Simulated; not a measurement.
# Er3Se: what a guessed cell relaxes into, part 2 of 3

Where does this trial cell of Er3Se go when cell and atoms are let free?

DFT PBE, scalar-relativistic, plane waves, PAW; 4f electrons in the core of a trivalent norm-conserving potential.

**3. Coarse relaxation**

File input.yaml:

```yaml
crystal:
  lattice:
    - [3.65430041, 0.0, 0.0]
    - [0.0, 3.65430041, 0.0]
    - [0.0, 0.0, 9.5432478]
  atoms:
    - { symbol: Er, position: [0.5, 0.5, 0.76545179] }
    - { symbol: Er, position: [0.0, 0.0, 0.5] }
    - { symbol: Er, position: [0.5, 0.5, 0.23454821] }
    - { symbol: Se, position: [0.0, 0.0, 0.0] }
basis:
  ecutwfc: 770
kpoints:
  mp_grid: { grid: [6, 6, 2] }
hamiltonian:
  xc: pbe
  pseudopotentials:
    kind: paw
    paw: { Er: "pseudopotentials/pbe/nc/lanthanide_3plus/Er.nc.paw" }
scf:
  occupations: { method: gaussian, width: 0.1 }
  lower_state_search: "off"
output:
  forces: true
  stress: true
  eigenvalues: true
relax:
  adjacent_minimum: "off"
  f_tol: 0.04
  max_steps: 70
  cell: { stress_tol: 0.4 }
```

Command:

```sh
$ dft run input.yaml --threads 1 --pin off --max-ram 2560MiB --backend cpu --events-out ev --progress --plain --runs-dir out
```

Log:

```text
Warning: RAYON_NUM_THREADS=1 ignored (pool sized by the plan → 1); use --threads N
Er: read from a norm-conserving record beside PAW files; such a site has no one-centre terms, and under a hybrid no exact exchange with its core (scaled_semilocal), whatever hamiltonian.pseudopotentials.frozen_core_exchange says
Engine: dft, aarch64-unknown-linux-gnu
Pseudopotentials: kind: paw
Pseudopotential: Er, nc, valence charge 11, recommended cutoff 761.918815 eV (normal), <dir>
Pseudopotential: Se, paw, valence charge 16, recommended cutoff 420 eV (normal), Se.paw
Functional definition: PBE
  parameter kappa = 0.804
  parameter beta = 0.06672455060314922
  exchange = pbe_x(kappa = kappa, mu = beta*pi^2/3)
  correlation = pbe_c(beta = beta)
Crystal: 4 atoms, lattice volume = 127.440 Å³
Basis set: ecut = 770 eV, 6191 PW (Γ), exchange–correlation on 72×72×180 points (8 copies of the dense FFT grid, shifted against one another)
Bands: 30, of which v1, the nominal top of the filled ones, is band 25 counted from 1 (24 counted from 0)
Symmetry: 16 space group operations
Space group: P4/mmm (ITA 123), of the structure as read, at distance tolerance 5.0e-5 Å
k-points: 20 of 72
Non-local potential: Er, projectors of the file, l = 0: 2, l = 1: 2, l = 2: 2, l = 3: 1
Non-local potential: Se, projectors of the file, l = 0: 2, l = 1: 2, l = 2: 3, l = 3: 1
PAW form: soft (Blöchl's): semilocal exchange-correlation on the pseudo side does not see the compensation charge
PAW one-centre angular grid: Se, 590 points (default); XC on 64 Gauss nodes
Initial density: superposition of atomic densities (chi_scale 0.1, normalization cell, long waves 33 % of neutral atoms (reshape's long-wave potential 1.33 eV rms, cloud 3.09 Å wide))
Initial wavefunctions: pseudopotential atomic-orbital guess
Functional: x = pbe(κ = 0.804, μ = 0.2195149727645171), c = pbe(β = 0.06672455060314922)
SCF iter   1: F=—  HF=-9181.798027 eV  |F-HF|=—  |Δ(HF+E_count)|=         —  Δρ=1.47e-1  dr2=3.74e2  ethr=3.10e-3  ⟨swp⟩=6.0  Hψ=2602  notcnv=0
preconditioner: auto → Kerker (q_TF=auto, 2.327 Å⁻¹)  [metal: Δε(μ)=0.077 eV  Ē_g=4.232 eV  σ=0.100 eV  W_gap=0.36  n_scr=26 (ndim 8)  ℏωp=12.7 eV  f_vac=0.000  D(μ)=3.39/eV (n_scr^D=26)]
SCF iter   2: F=—  HF=-9159.607021 eV  |F-HF|=—  |Δ(HF+E_count)|=    2.22e1  Δρ=4.69e-2  dr2=3.83e1  ethr=3.10e-3  ⟨swp⟩=5.3  Hψ=1961  notcnv=0  defer=15
SCF iter   3: F=—  HF=-9156.709173 eV  |F-HF|=—  |Δ(HF+E_count)|=    2.90e0  Δρ=2.69e-2  dr2=2.98e0  ethr=3.10e-3  ⟨swp⟩=5.0  Hψ=1513  notcnv=0  defer=9
SCF iter   4: F=—  HF=-9156.284434 eV  |F-HF|=—  |Δ(HF+E_count)|=   4.25e-1  Δρ=1.01e-2  dr2=1.55e0  ethr=3.10e-3  ⟨swp⟩=3.9  Hψ=1087  notcnv=0  defer=6
SCF iter   5: F=—  HF=-9156.135093 eV  |F-HF|=—  |Δ(HF+E_count)|=   1.49e-1  Δρ=5.00e-3  dr2=1.33e-1  ethr=3.10e-3  ⟨swp⟩=3.5  Hψ=822  notcnv=0  defer=6
SCF iter   6: F=—  HF=-9156.110704 eV  |F-HF|=—  |Δ(HF+E_count)|=   2.44e-2  Δρ=3.02e-3  dr2=3.07e-2  ethr=2.71e-4  ⟨swp⟩=3.1  Hψ=1355  notcnv=0  defer=8
SCF iter   7: F=—  HF=-9156.102574 eV  |F-HF|=—  |Δ(HF+E_count)|=   8.13e-3  Δρ=7.89e-4  dr2=4.68e-3  ethr=6.27e-5  ⟨swp⟩=2.2  Hψ=1075  notcnv=0  defer=8
SCF iter   8: F=—  HF=-9156.102047 eV  |F-HF|=—  |Δ(HF+E_count)|=   5.26e-4  Δρ=3.10e-4  dr2=7.96e-4  ethr=9.56e-6  ⟨swp⟩=1.9  Hψ=647  notcnv=0  defer=8
SCF iter   9: F=—  HF=-9156.101899 eV  |F-HF|=—  |Δ(HF+E_count)|=   1.49e-4  Δρ=9.31e-5  dr2=2.00e-5  ethr=1.62e-6  ⟨swp⟩=2.1  Hψ=725  notcnv=0  defer=8
SCF iter  10: F=—  HF=-9156.101938 eV  |F-HF|=—  |Δ(HF+E_count)|=   3.90e-5  Δρ=2.47e-5  dr2=1.93e-6  ethr=4.09e-8  ⟨swp⟩=2.7  Hψ=1106  notcnv=0  defer=8
SCF iter  11: F=—  HF=-9156.101938 eV  |F-HF|=—  |Δ(HF+E_count)|=   1.10e-7  Δρ=6.43e-6  dr2=2.43e-7  ethr=3.95e-9  ⟨swp⟩=2.1  Hψ=820  notcnv=0  defer=8
SCF iter  12: F=-9156.101938 eV  HF=-9156.101938 eV  |F-HF|=1.01e-8  |Δ(HF+E_count)|=   2.47e-8  Δρ=1.73e-6  dr2=1.21e-8  ethr=2.04e-10  ⟨swp⟩=12.8  Hψ=3530  notcnv=0
SCF 1 converged in 12 iterations: F = -9156.101938 eV  dr2 = 1.21e-8
relax step   1: F+E_penalty+E_count = -9156.10193773 eV  Δ(F+E_penalty+E_count) = +0.000e0 eV  max|allowed force component| = 1.129e0 eV/Å  Δτ_max = 0.0000 Å  P = -6.404 GPa  Ω = 127.440 Å³  (12 SCF iters, dr2 threshold 1.00e-7 eV, accepted)
Crystal: 4 atoms, lattice volume = 117.504 Å³
Basis set: ecut = 770 eV, 5701 PW (Γ), exchange–correlation on 72×72×180 points (8 copies of the dense FFT grid, shifted against one another)
Initial density: handed on by an earlier stage of this run
Initial wavefunctions: those handed on with the density
iter 1 solved again at ethr=8.65e-4 eV; its pass at ethr=3.10e-3 eV (dr2=4.24e-1 eV) is discarded
SCF iter   1: F=—  HF=-9156.882708 eV  |F-HF|=—  |Δ(HF+E_count)|=         —  Δρ=1.00e-2  dr2=4.20e-1  ethr=8.65e-4  ⟨swp⟩=1.1  Hψ=3933  notcnv=0
preconditioner: auto → Kerker (q_TF=auto, 2.358 Å⁻¹)  [metal: Δε(μ)=0.031 eV  Ē_g=4.798 eV  σ=0.100 eV  W_gap=0.17  n_scr=26 (ndim 8)  ℏωp=13.3 eV  f_vac=0.000  D(μ)=4.02/eV (n_scr^D=30)]
SCF iter   2: F=—  HF=-9156.824252 eV  |F-HF|=—  |Δ(HF+E_count)|=   5.85e-2  Δρ=5.29e-3  dr2=1.75e-1  ethr=8.57e-4  ⟨swp⟩=2.3  Hψ=819  notcnv=0
SCF iter   3: F=—  HF=-9156.793646 eV  |F-HF|=—  |Δ(HF+E_count)|=   3.06e-2  Δρ=1.91e-3  dr2=3.32e-2  ethr=3.56e-4  ⟨swp⟩=2.5  Hψ=858  notcnv=0
SCF iter   4: F=—  HF=-9156.787644 eV  |F-HF|=—  |Δ(HF+E_count)|=   6.00e-3  Δρ=1.14e-3  dr2=5.40e-3  ethr=6.77e-5  ⟨swp⟩=2.0  Hψ=1101  notcnv=0  defer=3
SCF iter   5: F=—  HF=-9156.786485 eV  |F-HF|=—  |Δ(HF+E_count)|=   1.16e-3  Δρ=3.10e-4  dr2=1.17e-4  ethr=1.10e-5  ⟨swp⟩=2.1  Hψ=807  notcnv=0  defer=3
SCF iter   6: F=—  HF=-9156.786501 eV  |F-HF|=—  |Δ(HF+E_count)|=   1.58e-5  Δρ=5.98e-5  dr2=1.46e-5  ethr=2.39e-7  ⟨swp⟩=2.0  Hψ=1092  notcnv=0  defer=3
SCF iter   7: F=—  HF=-9156.786499 eV  |F-HF|=—  |Δ(HF+E_count)|=   1.59e-6  Δρ=1.91e-5  dr2=1.42e-6  ethr=2.97e-8  ⟨swp⟩=2.0  Hψ=1029  notcnv=0  defer=3
SCF iter   8: F=-9156.786499 eV  HF=-9156.786499 eV  |F-HF|=2.82e-8  |Δ(HF+E_count)|=   9.75e-8  Δρ=5.65e-6  dr2=6.43e-8  ethr=8.16e-10  ⟨swp⟩=9.4  Hψ=2798  notcnv=0
SCF 2 converged in 8 iterations: F = -9156.786499 eV  dr2 = 6.43e-8
relax step   2: F+E_penalty+E_count = -9156.78649924 eV  Δ(F+E_penalty+E_count) = -6.846e-1 eV  max|allowed force component| = 4.861e-1 eV/Å  Δτ_max = 0.1642 Å  P = -4.353 GPa  Ω = 117.504 Å³  energy of the carried Pulay correction = +2.881e-4 eV  (8 SCF iters, dr2 threshold 4.00e-7 eV, accepted)
Crystal: 4 atoms, lattice volume = 106.728 Å³
Basis set: ecut = 770 eV, 5119 PW (Γ), exchange–correlation on 72×72×180 points (8 copies of the dense FFT grid, shifted against one another)
iter 1 solved again at ethr=1.31e-3 eV; its pass at ethr=3.10e-3 eV (dr2=6.43e-1 eV) is discarded
SCF iter   1: F=—  HF=-9157.133304 eV  |F-HF|=—  |Δ(HF+E_count)|=         —  Δρ=9.55e-3  dr2=6.40e-1  ethr=1.31e-3  ⟨swp⟩=1.2  Hψ=3806  notcnv=0
preconditioner: auto → Kerker (q_TF=auto, 2.396 Å⁻¹)  [metal: Δε(μ)=0.023 eV  Ē_g=5.184 eV  σ=0.100 eV  W_gap=0.13  n_scr=26 (ndim 8)  ℏωp=13.9 eV  f_vac=0.000  D(μ)=2.98/eV (n_scr^D=18)]
SCF iter   2: F=—  HF=-9157.069565 eV  |F-HF|=—  |Δ(HF+E_count)|=   6.37e-2  Δρ=5.07e-3  dr2=2.17e-1  ethr=1.31e-3  ⟨swp⟩=2.2  Hψ=682  notcnv=0
SCF iter   3: F=—  HF=-9157.036456 eV  |F-HF|=—  |Δ(HF+E_count)|=   3.31e-2  Δρ=1.70e-3  dr2=1.44e-2  ethr=4.43e-4  ⟨swp⟩=3.0  Hψ=913  notcnv=0  defer=3
SCF iter   4: F=—  HF=-9157.033298 eV  |F-HF|=—  |Δ(HF+E_count)|=   3.16e-3  Δρ=1.08e-3  dr2=2.52e-3  ethr=2.93e-5  ⟨swp⟩=2.0  Hψ=1100  notcnv=0  defer=5
SCF iter   5: F=—  HF=-9157.032740 eV  |F-HF|=—  |Δ(HF+E_count)|=   5.58e-4  Δρ=2.31e-4  dr2=9.62e-5  ethr=5.14e-6  ⟨swp⟩=2.0  Hψ=743  notcnv=0  defer=5
SCF iter   6: F=—  HF=-9157.032758 eV  |F-HF|=—  |Δ(HF+E_count)|=   1.84e-5  Δρ=4.66e-5  dr2=6.51e-6  ethr=1.96e-7  ⟨swp⟩=2.0  Hψ=1030  notcnv=0  defer=5
SCF iter   7: F=-9157.032756 eV  HF=-9157.032757 eV  |F-HF|=1.45e-7  |Δ(HF+E_count)|=   1.69e-6  Δρ=1.33e-5  dr2=3.70e-7  ethr=8.16e-10  ⟨swp⟩=8.2  Hψ=3437  notcnv=0
SCF 3 converged in 7 iterations: F = -9157.032756 eV  dr2 = 3.70e-7
relax step   3: F+E_penalty+E_count = -9157.03275637 eV  Δ(F+E_penalty+E_count) = -2.463e-1 eV  max|allowed force component| = 5.666e-2 eV/Å  Δτ_max = 0.0772 Å  P = -0.100 GPa  Ω = 106.728 Å³  energy of the carried Pulay correction = +6.284e-4 eV  (7 SCF iters, dr2 threshold 4.00e-7 eV, accepted)
Crystal: 4 atoms, lattice volume = 106.080 Å³
Basis set: ecut = 770 eV, 5121 PW (Γ), exchange–correlation on 72×72×180 points (8 copies of the dense FFT grid, shifted against one another)
iter 1 solved again at ethr=2.27e-5 eV; its pass at ethr=3.10e-3 eV (dr2=1.11e-2 eV) is discarded
SCF iter   1: F=—  HF=-9157.054183 eV  |F-HF|=—  |Δ(HF+E_count)|=         —  Δρ=2.19e-3  dr2=1.16e-2  ethr=2.27e-5  ⟨swp⟩=2.3  Hψ=3739  notcnv=0
preconditioner: auto → Kerker (q_TF=auto, 2.399 Å⁻¹)  [metal: Δε(μ)=0.093 eV  Ē_g=3.954 eV  σ=0.100 eV  W_gap=0.49  n_scr=26 (ndim 8)  ℏωp=13.0 eV  f_vac=0.000  D(μ)=2.94/eV (n_scr^D=16)]
SCF iter   2: F=—  HF=-9157.052561 eV  |F-HF|=—  |Δ(HF+E_count)|=   1.62e-3  Δρ=1.24e-3  dr2=3.86e-3  ethr=2.27e-5  ⟨swp⟩=1.4  Hψ=613  notcnv=0
SCF iter   3: F=—  HF=-9157.051775 eV  |F-HF|=—  |Δ(HF+E_count)|=   7.85e-4  Δρ=2.82e-4  dr2=1.91e-4  ethr=7.87e-6  ⟨swp⟩=2.0  Hψ=956  notcnv=0
SCF iter   4: F=—  HF=-9157.051745 eV  |F-HF|=—  |Δ(HF+E_count)|=   3.03e-5  Δρ=1.69e-4  dr2=3.06e-5  ethr=3.90e-7  ⟨swp⟩=2.0  Hψ=1032  notcnv=0
SCF iter   5: F=—  HF=-9157.051743 eV  |F-HF|=—  |Δ(HF+E_count)|=   2.19e-6  Δρ=3.07e-5  dr2=9.27e-7  ethr=6.24e-8  ⟨swp⟩=2.0  Hψ=766  notcnv=0
SCF iter   6: F=-9157.051743 eV  HF=-9157.051743 eV  |F-HF|=5.74e-9  |Δ(HF+E_count)|=   2.38e-8  Δρ=5.51e-6  dr2=2.44e-8  ethr=8.16e-10  ⟨swp⟩=7.8  Hψ=2900  notcnv=0
SCF 4 converged in 6 iterations: F = -9157.051743 eV  dr2 = 2.44e-8
relax step   4: F+E_penalty+E_count = -9157.05174290 eV  Δ(F+E_penalty+E_count) = -1.899e-2 eV  max|allowed force component| = 1.237e-1 eV/Å  Δτ_max = 0.0127 Å  P = +0.086 GPa  Ω = 106.080 Å³  energy of the carried Pulay correction = +6.498e-4 eV  (6 SCF iters, dr2 threshold 4.00e-7 eV, accepted)
Crystal: 4 atoms, lattice volume = 105.784 Å³
Basis set: ecut = 770 eV, 5137 PW (Γ), exchange–correlation on 72×72×180 points (8 copies of the dense FFT grid, shifted against one another)
iter 1 solved again at ethr=1.44e-4 eV; its pass at ethr=3.10e-3 eV (dr2=7.04e-2 eV) is discarded
SCF iter   1: F=—  HF=-9157.061676 eV  |F-HF|=—  |Δ(HF+E_count)|=         —  Δρ=2.56e-3  dr2=7.09e-2  ethr=1.44e-4  ⟨swp⟩=1.1  Hψ=3087  notcnv=0
preconditioner: auto → Kerker (q_TF=auto, 2.400 Å⁻¹)  [metal: Δε(μ)=0.072 eV  Ē_g=5.072 eV  σ=0.100 eV  W_gap=0.38  n_scr=26 (ndim 8)  ℏωp=13.7 eV  f_vac=0.000  D(μ)=2.85/eV (n_scr^D=16)]
SCF iter   2: F=—  HF=-9157.056660 eV  |F-HF|=—  |Δ(HF+E_count)|=   5.02e-3  Δρ=1.29e-3  dr2=2.08e-2  ethr=1.44e-4  ⟨swp⟩=1.1  Hψ=602  notcnv=0
SCF iter   3: F=—  HF=-9157.054482 eV  |F-HF|=—  |Δ(HF+E_count)|=   2.18e-3  Δρ=3.49e-4  dr2=7.03e-4  ethr=4.24e-5  ⟨swp⟩=2.1  Hψ=656  notcnv=0
SCF iter   4: F=—  HF=-9157.054387 eV  |F-HF|=—  |Δ(HF+E_count)|=   9.44e-5  Δρ=1.42e-4  dr2=2.57e-5  ethr=1.43e-6  ⟨swp⟩=2.4  Hψ=1068  notcnv=0
SCF iter   5: F=—  HF=-9157.054405 eV  |F-HF|=—  |Δ(HF+E_count)|=   1.77e-5  Δρ=6.98e-5  dr2=5.20e-6  ethr=5.23e-8  ⟨swp⟩=2.0  Hψ=1065  notcnv=0
SCF iter   6: F=—  HF=-9157.054405 eV  |F-HF|=—  |Δ(HF+E_count)|=   2.04e-7  Δρ=1.45e-5  dr2=4.81e-7  ethr=1.06e-8  ⟨swp⟩=2.0  Hψ=751  notcnv=0
SCF iter   7: F=-9157.054405 eV  HF=-9157.054405 eV  |F-HF|=6.91e-11  |Δ(HF+E_count)|=   1.51e-8  Δρ=3.52e-6  dr2=1.40e-8  ethr=8.16e-10  ⟨swp⟩=7.3  Hψ=2799  notcnv=0
SCF 5 converged in 7 iterations: F = -9157.054405 eV  dr2 = 1.40e-8
relax step   5: F+E_penalty+E_count = -9157.05440489 eV  Δ(F+E_penalty+E_count) = -2.662e-3 eV  max|allowed force component| = 2.526e-2 eV/Å  Δτ_max = 0.0297 Å  P = +0.118 GPa  Ω = 105.784 Å³  energy of the carried Pulay correction = +6.597e-4 eV  (7 SCF iters, dr2 threshold 4.00e-7 eV, accepted)
Basis set: ecut = 770 eV, 5137 PW (Γ), exchange–correlation on 72×72×160 points (8 copies of the dense FFT grid, shifted against one another)
Initial wavefunctions: pseudopotential atomic-orbital guess (no wavefunctions were taken with the density)
iter 1 solved again at ethr=3.50e-7 eV; its pass at ethr=3.10e-3 eV (dr2=1.71e-4 eV) is discarded
SCF iter   1: F=—  HF=-9157.054177 eV  |F-HF|=—  |Δ(HF+E_count)|=         —  Δρ=2.68e-5  dr2=4.87e-8  ethr=3.50e-7  ⟨swp⟩=3.6  Hψ=4182  notcnv=0
eigensolver tolerance schedule: the retry pair's looser diagonalisation over-reported the residual by 3520.63 of it (diagonalisation noise at 0.66 of the residual, at the tolerance the schedule requests for it); recorded, not acted on — ethr = c·dr2/N_el stays at c = 1.0e-1
preconditioner: auto → Kerker (q_TF=auto, 2.400 Å⁻¹)  [metal: Δε(μ)=0.081 eV  Ē_g=3.959 eV  σ=0.100 eV  W_gap=0.42  n_scr=26 (ndim 8)  ℏωp=13.0 eV  f_vac=0.000  D(μ)=2.94/eV (n_scr^D=16)]
SCF iter   2: F=—  HF=-9157.054139 eV  |F-HF|=—  |Δ(HF+E_count)|=   3.78e-5  Δρ=1.39e-5  dr2=1.63e-8  ethr=9.93e-11  ⟨swp⟩=3.4  Hψ=1241  notcnv=0
SCF iter   3: F=-9157.054139 eV  HF=-9157.054139 eV  |F-HF|=2.27e-10  |Δ(HF+E_count)|=   1.18e-7  Δρ=1.39e-6  dr2=2.06e-9  ethr=5.22e-12  ⟨swp⟩=5.5  Hψ=3183  notcnv=0
SCF 6 converged in 3 iterations: F = -9157.054139 eV  dr2 = 2.06e-9
relax step   6: F+E_penalty+E_count = -9157.05413920 eV  Δ(F+E_penalty+E_count) = +2.657e-4 eV  max|allowed force component| = 2.523e-2 eV/Å  Δτ_max = 0.0000 Å  P = +0.115 GPa  Ω = 105.784 Å³  stress off target by 1.25e-1 GPa  SCF on the basis re-selected at this cell (its energy is not comparable with the rows above)  (3 SCF iters)
basis re-selected at this cell: Δ(F+E_penalty+E_count) = +2.657e-4 eV, ΔP = -0.003 GPa vs the last step (what re-selecting the basis moved, of the pressure what is left beyond the Pulay correction that the steps carried, after the strain that the cell walked since its last selection, with what the two solves' SCF thresholds leave and, on support functions, any second-order correction that the steps lacked; it is no measure of the basis error at this ecutwfc). The dense FFT grid was sized anew with the basis: this SCF ran on 36×36×80 points, the steps before it on 36×36×90, so part of this shift can come from that change (see relax.cell in the input reference). This SCF's stress stands 1.25e-1 GPa from its target on what of the cell is left free (relax.cell.stress_tol is 4.00e-1 GPa) and its largest allowed force component is 2.52e-2 eV/Å (relax.f_tol is 4.00e-2 eV/Å): within both
SCF converged after 3 iterations
Free energy (F): -9157.054139 eV
Harris-Foulkes:  -9157.054139 eV  (|F-HF|=2.27e-10)
Internal energy: -9157.039444 eV  (E = F + TS)
E sigma→0 (E₀):  -9157.046792 eV
Entropy (-TS):   -0.014695 eV (-3.674 meV/atom)
Fermi energy:    11.461310 eV
--- Per-component energies (eV) ---
  E_band       = -738.356781
  E_kinetic    = 1030.251260
  E_local      = -4498.439343  (includes V_loc(G=0)·N_el)
  E_nonlocal   = -613.284836
  E_hartree    = 1923.402756
  E_xc         = -1045.733294
  E_vxc        = -722.226709  (∫ρ·V_xc dr)
  E_paw        = -1911.584591  (= ΣΔE_a)
  E_vpaw       = 218.536842  (= ΣTr[D̂ρ^β])
  E_aug_tail   = -0.000015  (compensation charges beyond the density's cutoff)
  E_ewald      = -4041.651381
  E_smearing   = -0.014695  (= −TS)
  E_closure    = -0.000000  (closes the sum)
  Σ components = -9157.054139   (vs F -9157.054139, Δ=0.00e0)
--- Forces (eV/Å), atoms counted from 1 ---
  atom   1  Er     0.00000000     0.00000000     0.02523465
  atom   2  Er     0.00000000    -0.00000000     0.00000000
  atom   3  Er    -0.00000000    -0.00000000    -0.02523465
  atom   4  Se     0.00000000     0.00000000     0.00000000
  max |Σ_I F_I| component: 3.47e-18 eV/Å
--- Stress (GPa, compression-positive) ---
        0.125436       0.000000      -0.000000
        0.000000       0.125436       0.000000
       -0.000000       0.000000       0.093530
  P = ⅓ Tr σ = 0.1148 GPa (1.148 kbar)
--- Band table (eV; the first three rows and the last of 20) ---
  k-point 0: bands = ["-39.7796", "-39.7713", "-39.1135", "-37.0067", "-37.0006", "-37.0006", "-36.9676", "-36.9653", "-13.7596", "-13.6225", "-13.4897", "-13.4897", "-13.4610", "-13.4610", "-12.9489", "-12.7949", "-12.7949", "-2.8880", "5.6838", "7.0634", "8.9139", "8.9139", "9.8921", "10.3944", "11.5008", "12.0673", "12.5959", "12.8647", "13.8262", "13.8262"]
  k-point 1: bands = ["-39.7789", "-39.7720", "-39.1135", "-37.0067", "-37.0006", "-37.0006", "-36.9676", "-36.9653", "-13.7979", "-13.5685", "-13.4797", "-13.4797", "-13.4713", "-13.4713", "-12.9653", "-12.7945", "-12.7945", "-2.8812", "5.3158", "8.0746", "8.9131", "8.9131", "9.3761", "10.7562", "10.8261", "11.6485", "12.2729", "13.0752", "13.9468", "13.9468"]
  k-point 2: bands = ["-39.7765", "-39.7684", "-39.1108", "-37.0066", "-37.0007", "-37.0006", "-36.9676", "-36.9650", "-13.7571", "-13.6096", "-13.5625", "-13.5378", "-13.4803", "-13.4547", "-12.9419", "-12.8592", "-12.7915", "-2.7424", "6.0342", "6.9785", "8.2127", "8.9921", "10.2338", "10.9039", "11.2485", "11.9934", "12.6168", "13.3892", "13.7710", "13.8486"]
  k-point 19: bands = ["-39.7556", "-39.7482", "-39.0912", "-37.0060", "-37.0010", "-37.0010", "-36.9681", "-36.9630", "-13.7299", "-13.7299", "-13.7271", "-13.7271", "-13.6655", "-13.5109", "-13.0208", "-13.0208", "-12.9533", "-1.8444", "6.0723", "6.0723", "6.8888", "10.2153", "11.1608", "11.1795", "11.1795", "11.7056", "12.1981", "12.1981", "12.8839", "14.5244"]
--- Relaxed structure (5 steps of the walk, 5 accepted, 1 SCFs on fresh bases) ---
  F+E_penalty+E_count = -9157.05413920 eV   max|allowed force component| = 2.523e-2 eV/Å   (the final SCF, on the basis selected at the relaxed cell)
  cell:  # Å, volume = 105.7835 Å³
    - [3.5643650912354423, 3.845999245671335e-34, 4.195635540732365e-34]
    - [-7.34236219628164e-34, 3.5643650912354423, -1.7481814753051522e-34]
    - [-2.0087743054520593e-33, -4.56539614875468e-34, 8.326330516983385]
  atoms:
    - { symbol: Er, position: [0.5, 0.5, 0.7889656634750822] }
    - { symbol: Er, position: [-3.331012774060133e-34, 2.2388527936385853e-35, 0.5] }
    - { symbol: Er, position: [0.5, 0.5, 0.21103433652491752] }
    - { symbol: Se, position: [4.377518633656304e-34, 3.6269415256945052e-34, 3.027161168948011e-35] }
```

It took 85 s on 1 thread of Arm Neoverse V1, shared host; peak memory 0.51 GiB.

Relaxation path:

| step | E - E(step 1) (eV/cell) | largest force component (eV/Å) | pressure (GPa) | volume (Å³) |
| --- | --- | --- | --- | --- |
| 1 | 0.0000 | 1.1288 | -6.40 | 127.44 |
| 2 | -0.6846 | 0.4861 | -4.35 | 117.50 |
| 3 | -0.9308 | 0.0567 | -0.10 | 106.73 |
| 4 | -0.9498 | 0.1237 | 0.09 | 106.08 |
| 5 | -0.9525 | 0.0253 | 0.12 | 105.78 |
| 6 | -0.9522 | 0.0252 | 0.11 | 105.78 |

Step 1 is the start. Step 6 repeats the geometry before it on a plane-wave basis chosen anew for that cell, so its energy need not be comparable with the rows above.

|  | before | after | change |
| --- | --- | --- | --- |
| a (Å) | 3.654 | 3.564 | -2.5 % |
| b (Å) | 3.654 | 3.564 | -2.5 % |
| c (Å) | 9.543 | 8.326 | -12.8 % |
| volume (Å³/atom) | 31.86 | 26.45 | -17.0 % |
| shortest distance (Å) | 3.419 | 3.072 | -10.1 % |
| space group (0.01 Å) | P4/mmm | P4/mmm | same |

The run keeps the 16 symmetry operations of the start, so it could not have lowered the symmetry.

[end of part 2 of 3]
